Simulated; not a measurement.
# CO on a W(100) slab cut from the Im-3m phase: a line through an energy map, part 4 of 4

Aim: follow the energy of CO on a W(100) slab cut from the Im-3m phase (16 atoms of substrate and one adsorbate in a 2 × 2 cell) along one coordinate, tilt of the C17-O18 axis from the surface normal, with the other held at height of C17 above the plane of W13 = 2.52 Å.

DFT PBE, scalar-relativistic, plane waves, PAW.

### 6 The run at (45°, 2.52 Å)

The COD cell was measured well above room temperature, so it is larger than a cold one.

Contents of input.yaml:

```yaml
crystal:
  lattice:
    - [6.3673983408, 0.0, 0.0]
    - [0.0, 6.3673983408, 0.0]
    - [0.0, 0.0, 22.6425775155]
  atoms:
    - { symbol: W, position: [0.25, 0.25, 0.1766583331] }
    - { symbol: W, position: [0.25, 0.75, 0.1766583331] }
    - { symbol: W, position: [0.75, 0.25, 0.1766583331] }
    - { symbol: W, position: [0.75, 0.75, 0.1766583331] }
    - { symbol: W, position: [0.0, 0.0, 0.2469617067] }
    - { symbol: W, position: [0.0, 0.5, 0.2469617067] }
    - { symbol: W, position: [0.5, 0.0, 0.2469617067] }
    - { symbol: W, position: [0.5, 0.5, 0.2469617067] }
    - { symbol: W, position: [0.25, 0.25, 0.3202031065] }
    - { symbol: W, position: [0.25, 0.75, 0.3202031065] }
    - { symbol: W, position: [0.75, 0.25, 0.3202031065] }
    - { symbol: W, position: [0.75, 0.75, 0.3202031065] }
    - { symbol: W, position: [0.0, 0.0, 0.3816958343] }
    - { symbol: W, position: [0.0, 0.5, 0.3816958343] }
    - { symbol: W, position: [0.5, 0.0, 0.3816958343] }
    - { symbol: W, position: [0.5, 0.5, 0.3816958343] }
    - { symbol: C, position: [0.0, 0.0, 0.4929905841] }
    - { symbol: O, position: [0.0910890083, 0.0910890083, 0.5292163127] }
basis:
  ecutwfc: 420
kpoints:
  mp_grid: { grid: [4, 4, 1] }
hamiltonian:
  xc: pbe
  pseudopotentials: { kind: paw, paw: { folder: soft_1 } }
scf:
  occupations: { method: gaussian, width: 0.1 }
output:
  forces: true
  eigenvalues: true
efield:
  axis: 3
  dipole_correction: true
  ramp_width: 0.04
```

Started as:

```
$ dft run input.yaml --threads 8 --pin off --max-ram 22528MiB --backend cpu --events-out ev --progress --plain --runs-dir out
```

The log of the run (excerpt; [...] marks lines left out):

```text
[...]
SCF converged after 12 iterations
Free energy (F): -166970.885142 eV
[...]
E sigma→0 (E₀):  -166970.820222 eV
Entropy (-TS):   -0.129841 eV (-7.213 meV/atom)
Fermi energy:    3.462034 eV
Dipole field:    D = 0.001925 V/Å  (p = 0.009768 e·Å, saw-weighted, corrected)
Work function:   Φ+ = 4.1057 eV   Φ− = 4.1492 eV
[...]
  atom   2  W      0.01401240    -0.00020536     2.03679434
  atom   3  W     -0.00020536     0.01401240     2.03679434
  atom   4  W     -0.00825496    -0.00825496     2.03569114
  atom   5  W      0.01612918     0.01612918    -2.13407711
  atom   6  W      0.00154417    -0.00679971    -2.06120016
  atom   7  W     -0.00679971     0.00154417    -2.06120016
  atom   8  W     -0.00291007    -0.00291007    -2.05996684
[...]
--- Band table (eV; the first three rows and the last of 7) ---
[...]
```

Run time: 27 s. Hardware: 8 threads of Arm Neoverse N1, shared host; peak memory 3.4 GiB.

From the log: work function 4.11 eV (top face), 4.15 eV (bottom face); dipole along +c 0.010 e·Å per cell.

### 7 The run at (60°, 2.52 Å)

Edit input.yaml of step 6 so:

```diff
@@ -23,3 +23,3 @@
     - { symbol: C, position: [0.0, 0.0, 0.4929905841] }
-    - { symbol: O, position: [0.0910890083, 0.0910890083, 0.5292163127] }
+    - { symbol: O, position: [0.1115607957, 0.1115607957, 0.5186060424] }
 basis:
```

Started as:

```
$ dft run input.yaml --threads 8 --pin off --max-ram 22528MiB --backend cpu --events-out ev --progress --plain --runs-dir out
```

The log of the run (excerpt; [...] marks lines left out):

```text
[...]
SCF converged after 12 iterations
Free energy (F): -166970.649671 eV
[...]
E sigma→0 (E₀):  -166970.587786 eV
Entropy (-TS):   -0.123770 eV (-6.876 meV/atom)
Fermi energy:    3.504592 eV
Dipole field:    D = 0.007558 V/Å  (p = 0.038345 e·Å, saw-weighted, corrected)
Work function:   Φ+ = 3.9776 eV   Φ− = 4.1487 eV
[...]
  atom   2  W      0.01649319     0.00094921     2.03545679
  atom   3  W      0.00094921     0.01649319     2.03545679
  atom   4  W     -0.00498135    -0.00498135     2.04024461
  atom   5  W      0.01529847     0.01529847    -2.11630564
  atom   6  W      0.00103512    -0.00909036    -2.05528954
  atom   7  W     -0.00909036     0.00103512    -2.05528954
  atom   8  W     -0.00305812    -0.00305812    -2.07656016
[...]
--- Band table (eV; the first three rows and the last of 7) ---
[...]
```

Wall time 29 s (8 threads of Arm Neoverse N1, shared host); peak memory 3.4 GiB.

Read from this run: work function 3.98 eV (top face), 4.15 eV (bottom face); dipole along +c 0.038 e·Å per cell.

### 8 Point (90°, 2.52 Å)

Edit input.yaml of step 7 so:

```diff
@@ -23,3 +23,3 @@
     - { symbol: C, position: [0.0, 0.0, 0.4929905841] }
-    - { symbol: O, position: [0.1115607957, 0.1115607957, 0.5186060424] }
+    - { symbol: O, position: [0.1288193109, 0.1288193109, 0.4929905841] }
 basis:
```

Started as:

```
$ dft run input.yaml --threads 8 --pin off --max-ram 22528MiB --backend cpu --events-out ev --progress --plain --runs-dir out
```

The log of the run (excerpt; [...] marks lines left out):

```text
[...]
SCF converged after 12 iterations
Free energy (F): -166970.276062 eV
[...]
E sigma→0 (E₀):  -166970.214763 eV
Entropy (-TS):   -0.122598 eV (-6.811 meV/atom)
Fermi energy:    3.503704 eV
Dipole field:    D = 0.008004 V/Å  (p = 0.040607 e·Å, saw-weighted, corrected)
Work function:   Φ+ = 3.9677 eV   Φ− = 4.1490 eV
[...]
  atom   2  W      0.01064984     0.00540505     2.02231843
  atom   3  W      0.00540505     0.01064984     2.02231843
  atom   4  W      0.00091308     0.00091308     2.04812403
  atom   5  W     -0.02472156    -0.02472156    -2.07417105
  atom   6  W     -0.00457001    -0.01298080    -2.04415473
  atom   7  W     -0.01298080    -0.00457001    -2.04415473
  atom   8  W      0.00292974     0.00292974    -2.06646560
[...]
--- Band table (eV; the first three rows and the last of 7) ---
[...]
```

Wall time 28 s (8 threads of Arm Neoverse N1, shared host); peak memory 3.4 GiB.

This gives work function 3.97 eV (top face), 4.15 eV (bottom face); dipole along +c 0.041 e·Å per cell.

### 9 The line in numbers

This closing draws on all 4 parts.

| tilt of the C17-O18 axis from the surface normal (°) | step | energy (eV) | slope (eV per °) | work function of the top face (eV) | dipole moment (e·Å) |
| --- | --- | --- | --- | --- | --- |
| 0 | 3 | 0.00 | 0.000 | 4.31 | −0.037 |
| 15 | 4 | 0.039 | 0.005 | 4.29 | −0.032 |
| 30 | 5 | 0.16 | 0.010 | 4.22 | −0.015 |
| 45 | 6 | 0.34 | 0.015 | 4.11 | 0.010 |
| 60 | 7 | 0.58 | 0.016 | 3.98 | 0.038 |
| 75 | – | 0.81 | 0.013 | 3.90 | 0.054 |
| 90 | 8 | 0.95 | 0.006 | 3.97 | 0.041 |

Energies count from the lowest point of the line. Rows without a step come from runs not printed here or follow by symmetry. Slopes come from the forces (and the stress, where the cell changes), not from differences of energies.

**Reading.** The highest point computed, at 90°, lies 0.95 eV above the lowest. This is one cut through a surface in two coordinates; the map's lowest point lies off it. Spin-orbit coupling is left out for W. The final runs have no spin polarisation, so a magnetic state may lie lower.
